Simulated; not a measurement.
**PW (Pnma): relaxation of cell and ions**

What cell does PW (Pnma) relax to? Wanted for PW (Pnma): a relaxation of cell and ions.

Computed with the Python package of the program. Level of theory: DFT PBEsol, plane waves, PAW.

**1. The system**

It takes space group Pnma (No. 62, orthorhombic). The conventional cell has a = 5.717 Å, b = 3.238 Å, c = 6.219 Å, α = 90.00°, β = 90.00°, γ = 90.00°. P (site symmetry m) is surrounded by 5 W at 2.36 to 2.51 Å. Around W (site symmetry m) lie 5 P at 2.36 to 2.51 Å.

No structure file is read: the coordinates are typed or built in the script.

**2. Script**

vcrelax_pw.py reads:

```python
# -*- coding: utf-8 -*-
"""Relax cell and ions of PW."""

from pathlib import Path
import itertools

import dft
from ase import Atoms
from ase.io import write
from ase.neighborlist import neighbor_list
import numpy as np

params = {
    "xc": "PBEsol",
    "kmesh": (5, 8, 4),
    "force_tol": 0.02,
}

def edges_and_angles(cell):
    cell = np.asarray(cell)
    a, b, c = np.linalg.norm(cell, axis=1)
    cosines = cell[1] @ cell[2] / (b * c), cell[0] @ cell[2] / (a * c), cell[0] @ cell[1] / (a * b)
    return (a, b, c, *np.degrees(np.arccos(cosines)))

atoms = Atoms(
    ["P", "P", "P", "P", "W", "W", "W", "W"],
    scaled_positions=[
        [0.8, 0.75, 0.62],
        [0.2, 0.25, 0.38],
        [0.7, 0.25, 0.12],
        [0.3, 0.75, 0.88],
        [0.0, 0.75, 0.175],
        [0.0, 0.25, 0.825],
        [0.5, 0.25, 0.675],
        [0.5, 0.75, 0.325],
    ],
    cell=[
        [5.717, 0.0, 0.0],
        [0.0, 3.238, 0.0],
        [0.0, 0.0, 6.219],
    ],
    pbc=True,
)
xtal = dft.Crystal.from_ase(atoms)

# edges free, angles fixed
setup = (
    xtal.calculation()
    .functional(params["xc"])
    .pseudopotentials("paw")
    .basis(34 * dft.Ry)
    .kpoints(*params["kmesh"])
    .occupations(dft.OccupationsMethod.COLD, width=100 * dft.meV)
    .relax(force_tolerance=params["force_tol"], fix_cell=["angles"])
    .density()
    .potential()
    .output_files(volumetric_format=["xsf", "npy"])
)
steps = []


def collect(event):
    if event["event"] == "relax_step":
        steps.append(event["data"])


result = setup.session().plan().execute(on_event=collect)
rep = result.report
print("step   energy (eV)     max comp. (eV/A)   P (GPa)  SCF")
for s in steps:
    print(f"{s['step']:4d} {s['lagrangian_ev']:15.5f} {s['allowed_force_max_ev_ang']:12.4f} {s['pressure_gpa']:10.3f} {s['n_scf']:5d}")

first, last = steps[0], steps[-1]
symbols = [site.symbol for site in result.lattice.sites]
print(f"energy gained {first['lagrangian_ev'] - last['lagrangian_ev']:.4f} eV in {len(steps) - 1} steps")
for label, vectors in (("before", first["cell_ang"]), ("after", result.lattice.cell_ang)):
    print(label, "a b c (A) {:.4f} {:.4f} {:.4f}  angles {:.2f} {:.2f} {:.2f}".format(*edges_and_angles(vectors)), f" V = {abs(np.linalg.det(vectors)):.3f} A^3")
print("final stress xx yy zz (GPa, compression positive):", np.round(np.diag(rep["stress_gpa"]), 3) + 0.0)

final = Atoms(symbols, positions=last["positions_ang"], cell=result.lattice.cell_ang, pbc=True)
i, j, d = neighbor_list("ijd", final, 4.5)
print("neighbours within 1.2 times the shortest distance of each atom (A)")
for atom in range(len(final)):
    near = [m for m in np.argsort(d) if i[m] == atom]
    shell = [m for m in near if d[m] < 1.2 * d[near[0]]]
    print(f"{symbols[atom]}{atom} ({len(shell)}):", ", ".join(f"{symbols[j[m]]} {d[m]:.3f}" for m in shell))

relaxed = Atoms(symbols, positions=[site.position_ang for site in result.lattice.sites], cell=result.lattice.cell_ang, pbc=True)
write("relaxed.extxyz", relaxed, format="extxyz")

print("%-22s %14.5f eV" % ("F = E - TS", rep["free_energy_ev"]))
print("%-22s %14.5f eV" % ("E", rep["internal_energy_ev"]))
print("%-22s %14.5f eV" % ("Harris-Foulkes", rep["harris_foulkes_ev"]))
print("%-22s %14.5f eV" % ("Fermi level", rep["fermi_energy_ev"]))

# valence electrons inside a sphere about each atom
rho = result.density()
total = sum(channel.density_e_per_ang3 for channel in rho.channels[:2])
grid_cell = np.asarray(rho.fft_grid_basis) @ result.lattice.cell_ang
mesh = np.stack(np.meshgrid(*[np.arange(n) / n for n in rho.dims], indexing="ij"), axis=-1)
for site in result.lattice.sites:
    offset = mesh - site.position_ang @ np.linalg.inv(grid_cell)
    offset -= offset.round()
    distance = np.min([np.linalg.norm((offset + shift) @ grid_cell, axis=-1) for shift in itertools.product((-1, 0, 1), repeat=3)], axis=0)
    inside = [total[distance < radius].sum() * rho.cell_volume_ang3 / total.size for radius in (0.8, 1.0, 1.2)]
    print(site.symbol, "electrons within 0.8, 1.0, 1.2 A:", np.round(inside, 2))

folder = Path(result.write_results("volumes"))
print(sorted(path.name for path in folder.iterdir()))
head = (folder / "rho.xsf").read_text().split("BEGIN_BLOCK")[0]
print(head)
```

**3. The run**

On the command line:

```bash
$ python vcrelax_pw.py
```

What it wrote:

```text
step   energy (eV)     max comp. (eV/A)   P (GPa)  SCF
   1    -43987.66381       2.8958     15.679     6
   2    -43989.50501       1.4045     -4.276     6
   3    -43990.02353       0.9196     -0.052     6
   4    -43990.01674       0.4916     -0.425     5
   5    -43990.17663       0.1998     -1.235     8
   6    -43990.18912       0.0804     -0.435     5
   7    -43990.18636       0.0716      0.577     4
   8    -43990.19084       0.0089      0.031     7
   9    -43990.19086       0.0013     -0.015     4
  10    -43990.19071       0.0013     -0.018     4
energy gained 2.5269 eV in 9 steps
before a b c (A) 5.7170 3.2380 6.2190  angles 90.00 90.00 90.00  V = 115.124 A^3
after a b c (A) 5.6865 3.2222 6.2272  angles 90.00 90.00 90.00  V = 114.101 A^3
final stress xx yy zz (GPa, compression positive): [-0.015 -0.017 -0.023]
neighbours within 1.2 times the shortest distance of each atom (A)
P0 (8): W 2.458, W 2.487, W 2.487, W 2.491, W 2.491, W 2.532, P 2.738, P 2.738
P1 (8): W 2.458, W 2.487, W 2.487, W 2.491, W 2.491, W 2.532, P 2.738, P 2.738
P2 (8): W 2.458, W 2.487, W 2.487, W 2.491, W 2.491, W 2.532, P 2.738, P 2.738
P3 (8): W 2.458, W 2.487, W 2.487, W 2.491, W 2.491, W 2.532, P 2.738, P 2.738
W4 (10): P 2.458, P 2.487, P 2.487, P 2.491, P 2.491, P 2.532, W 2.848, W 2.848, W 2.946, W 2.946
W5 (10): P 2.458, P 2.487, P 2.487, P 2.491, P 2.491, P 2.532, W 2.848, W 2.848, W 2.946, W 2.946
W6 (10): P 2.458, P 2.487, P 2.487, P 2.491, P 2.491, P 2.532, W 2.848, W 2.848, W 2.946, W 2.946
W7 (10): P 2.458, P 2.487, P 2.487, P 2.491, P 2.491, P 2.532, W 2.848, W 2.848, W 2.946, W 2.946
F = E - TS               -43990.19071 eV
E                        -43990.18983 eV
[...]
Fermi level                  18.41190 eV
P electrons within 0.8, 1.0, 1.2 A: [1.3  2.52 3.83]
P electrons within 0.8, 1.0, 1.2 A: [1.3  2.52 3.83]
P electrons within 0.8, 1.0, 1.2 A: [1.3  2.52 3.85]
P electrons within 0.8, 1.0, 1.2 A: [1.3  2.52 3.85]
W electrons within 0.8, 1.0, 1.2 A: [ 7.47  9.75 11.26]
W electrons within 0.8, 1.0, 1.2 A: [ 7.47  9.75 11.26]
W electrons within 0.8, 1.0, 1.2 A: [ 7.54  9.76 11.27]
W electrons within 0.8, 1.0, 1.2 A: [ 7.54  9.76 11.27]
['fields.json', 'rho.npy', 'rho.xsf', 'rho_z.tsv', 'v_es.npy', 'v_es.xsf', 'v_tot.npy', 'v_tot.xsf', 'v_z.tsv']
CRYSTAL
PRIMVEC
    5.686472    0.000000    0.000000
    0.000000    3.222210    0.000000
    0.000000    0.000000    6.227220
PRIMCOORD
    8    1
   15    4.655741    2.416657    3.516557
   15    1.030731    0.805552    2.710663
   15    3.873967    0.805552    0.402947
   15    1.812505    2.416657    5.824274
   74   -0.074575    2.416657    1.171626
   74    0.074575    0.805552    5.055594
   74    2.917811    0.805552    4.285236
   74    2.768661    2.416657    1.941984
```

Run time: 2.8 min. Hardware: 1 thread of Arm Neoverse V1, shared host; peak memory 0.64 GiB.

It wrote relaxed.extxyz:

```xyz
8
Lattice="5.686472105490028 0.0 0.0 0.0 3.2222098827066286 0.0 0.0 0.0 6.227220267617844" Properties=species:S:1:pos:R:3 pbc="T T T"
P        4.65574132       2.41665741       3.51655680
P        1.03073079       0.80555247       2.71066346
P        3.87396684       0.80555247       0.40294667
P        1.81250527       2.41665741       5.82427360
W       -0.07457526       2.41665741       1.17162633
W        0.07457526       0.80555247       5.05559394
W        2.91781131       0.80555247       4.28523647
W        2.76866079       2.41665741       1.94198380
```

**4. The run's own record**

From the engine's report, whether the script printed it or not:

| item | value |
| --- | --- |
| SCF cycles in all | 55 |
| k-points solved | 45 |
| plane waves | 2569 |
| bands | 46 |
| valence electrons | 76 |
| free energy (eV) | -43990.19071 |
| Fermi level (eV) | 18.412 |
| lowest empty less highest filled level on the mesh, by band count (eV) | -1.239 |
| pressure (GPa; positive when compressed) | -0.02 |

**5. How the relaxation went**

Relaxation path:

| step | energy from step 1 (eV/cell) | largest force component (eV/Å) | pressure (GPa) | volume (Å³) |
| --- | --- | --- | --- | --- |
| 1 | 0.0000 | 2.8958 | 15.68 | 115.12 |
| 2 | -1.8412 | 1.4045 | -4.28 | 119.36 |
| 3 | -2.3597 | 0.9196 | -0.05 | 114.72 |
| 4 | -2.3529 | 0.4916 | -0.43 | 113.55 |
| 5 | -2.5128 | 0.1998 | -1.23 | 115.02 |
| 6 | -2.5253 | 0.0804 | -0.43 | 114.33 |
| 7 | -2.5225 | 0.0716 | 0.58 | 113.74 |
| 8 | -2.5270 | 0.0089 | 0.03 | 114.09 |
| 9 | -2.5271 | 0.0013 | -0.02 | 114.10 |
| 10 | -2.5269 | 0.0013 | -0.02 | 114.10 |

Step 1 is the start. Step 10 repeats the geometry before it on a plane-wave basis chosen anew for that cell, so its energy need not be comparable with the rows above. Steps 4, 7 were tried and not accepted.

|  | before | after | change |
| --- | --- | --- | --- |
| a (Å) | 5.717 | 5.686 | -0.5 % |
| b (Å) | 3.238 | 3.222 | -0.5 % |
| c (Å) | 6.219 | 6.227 | +0.1 % |
| volume (Å³/atom) | 14.39 | 14.26 | -0.9 % |
| shortest distance (Å) | 2.357 | 2.458 | +4.3 % |
| space group (0.01 Å) | Pnma | Pnma | same |

The run keeps the 8 symmetry operations of the start, so it could not have lowered the symmetry.

**6. Real-space pictures**

Density in a lattice plane of the grid's cell (edges 5.69 and 6.23 Å, at 0.250 of the third edge), which holds P and W. It is the smooth density of the valence electrons, not physical close to the nuclei.

Ten even steps from '0' (0.08 e/Å³) to '9' (5.34 e/Å³):
```
2210000000000111110011
7741000000000000000135
9984100000011000000269
7884100001344210000269
9963100014899731000148
5421000026989941000013
1100000026999841000000
0000000012577420000000
0011111001122100000000
0010001100000000000000
0000001100000000000000
0010001100000000000000
0011001000000000000000
0000000000000000000000
0000000000000000000000
0000000000000000000000
0000000000000110010000
0000000000001100011000
0000000000000000011000
0000000000000100011000
```
Columns run along the first of these edges and rows up along the second, over one cell in 22 and 20 even steps from the bottom left corner. Atoms in the plane (fractional): P at (0.18, 0.44), P at (0.68, 0.06), W at (0.01, 0.81), W at (0.51, 0.69).

**7. Again, from the shell**

The engine's input of that run, saved to a file, gives the whole log.

input.yaml reads:

```yaml
crystal:
  lattice:
    - [5.717, 0.0, 0.0]
    - [0.0, 3.238, 0.0]
    - [0.0, 0.0, 6.219]
  atoms:
    - { symbol: P, position: [0.8, 0.75, 0.62] }
    - { symbol: P, position: [0.2, 0.25, 0.38] }
    - { symbol: P, position: [0.7, 0.25, 0.12] }
    - { symbol: P, position: [0.3, 0.75, 0.88] }
    - { symbol: W, position: [0.0, 0.75, 0.175] }
    - { symbol: W, position: [0.0, 0.25, 0.825] }
    - { symbol: W, position: [0.5, 0.25, 0.675] }
    - { symbol: W, position: [0.5, 0.75, 0.325] }
basis:
  ecutwfc: 462.5935661818
kpoints:
  mp_grid: { grid: [5, 8, 4] }
hamiltonian:
  xc: pbesol
  pseudopotentials: { kind: paw }
scf:
  occupations: { method: cold, width: 0.1 }
relax:
  f_tol: 0.02
  cell: { fix: [angles] }
output:
  write_density: true
  write_potential: true
  volumetric_format: [xsf, npy]
```

On the command line:

```bash
$ dft run input.yaml --threads 1 --pin off --max-ram 3072MiB --backend cpu --events-out ev --progress --plain --runs-dir out
```

What it wrote, shortened:

```text
Warning: RAYON_NUM_THREADS=1 ignored (pool sized by the plan → 1); use --threads N
[...]
Pseudopotentials: kind: paw
Pseudopotential: P, paw, valence charge 5, recommended cutoff 420 eV (normal), P.paw
Pseudopotential: W, paw, valence charge 14, recommended cutoff 420 eV (normal), W.paw
Functional definition: PBEsol
[...]
Crystal: 8 atoms, lattice volume = 115.124 Å³
Basis set: ecut = 462.5935661818 eV, 2619 PW (Γ), exchange–correlation on 90×48×90 points (8 copies of the dense FFT grid, shifted against one another)
Bands: 46, of which v1, the nominal top of the filled ones, is band 38 counted from 1 (37 counted from 0)
Symmetry: 8 space group operations
Space group: Pnma (ITA 62), of the structure as read, at distance tolerance 4.9e-5 Å
k-points: 45 of 160
[...]
SCF iter   1: F=—  HF=-43987.680533 eV  |F-HF|=—  |Δ(HF+E_count)|=         —  Δρ=8.43e-3  dr2=9.00e-2  ethr=1.77e-3  ⟨swp⟩=6.2  Hψ=8837  notcnv=0
[...]
--- Relaxed structure (9 steps of the walk, 7 accepted, 1 SCFs on fresh bases) ---
  F+E_penalty+E_count = -43990.19071027 eV   max|allowed force component| = 1.303e-3 eV/Å   (the final SCF, on the basis selected at the relaxed cell)
  cell:  # Å, volume = 114.1014 Å³
    - [5.686472102404226, 0.0, 0.0]
    - [0.0, 3.222209884310489, 0.0]
    - [0.0, 0.0, 6.227220270101828]
  atoms:
    - { symbol: P, position: [0.8187398503860029, 0.7499999999999999, 0.5647073096361422] }
    - { symbol: P, position: [0.18126014961399697, 0.24999999999999997, 0.43529269036385787] }
    - { symbol: P, position: [0.6812601496139967, 0.24999999999999997, 0.06470730963614214] }
    - { symbol: P, position: [0.318739850386003, 0.7499999999999999, 0.9352926903638581] }
    - { symbol: W, position: [-0.013114503635437941, 0.7499999999999999, 0.18814595948921098] }
    - { symbol: W, position: [0.013114503635437941, 0.24999999999999997, 0.8118540405107888] }
    - { symbol: W, position: [0.513114503635438, 0.24999999999999997, 0.6881459594892111] }
    - { symbol: W, position: [0.48688549636456196, 0.7499999999999999, 0.311854040510789] }
```

Run time: 2.8 min. Hardware: 1 thread of Arm Neoverse V1, shared host; peak memory 0.5 GiB.

Script and command line differ by 0.000 meV in the energy.

**8. Results**

| quantity | value |
| --- | --- |
| free energy | -43990.1907 eV (-5498.7738 eV/atom) |
| moves of the relaxation | 6 |
| energy gained (ahead of the last change of basis) | 315.9 meV/atom |
| last largest force component | 0.0013 eV/Å |
| relaxed conventional cell | a = 5.686 Å, b = 3.222 Å, c = 6.227 Å, α = 90.00°, β = 90.00°, γ = 90.00° |
| space group at the end | Pnma |

What this shows: Over 6 moves the cell shrank by 0.9 % in volume, and the space group stayed Pnma. Reading the output:
- For a metal this k-point mesh is coarse: on a finer one energies can move by several to tens of meV an atom and pressures by half a GPa or more, differences at one mesh by less.
- The zero of the levels is a convention of the potentials, so an absolute Fermi energy is no work function.
- Energies along a relaxation are free energies. Rows at an unchanged volume are solved on a plane-wave basis chosen afresh for that cell, so the energy jumps there and such rows are no steps of the walk.
- Spin-orbit coupling, which matters for elements this heavy, is left out.
- Grid values close to the nuclei reflect the PAW or pseudopotential construction, not the all-electron fields.
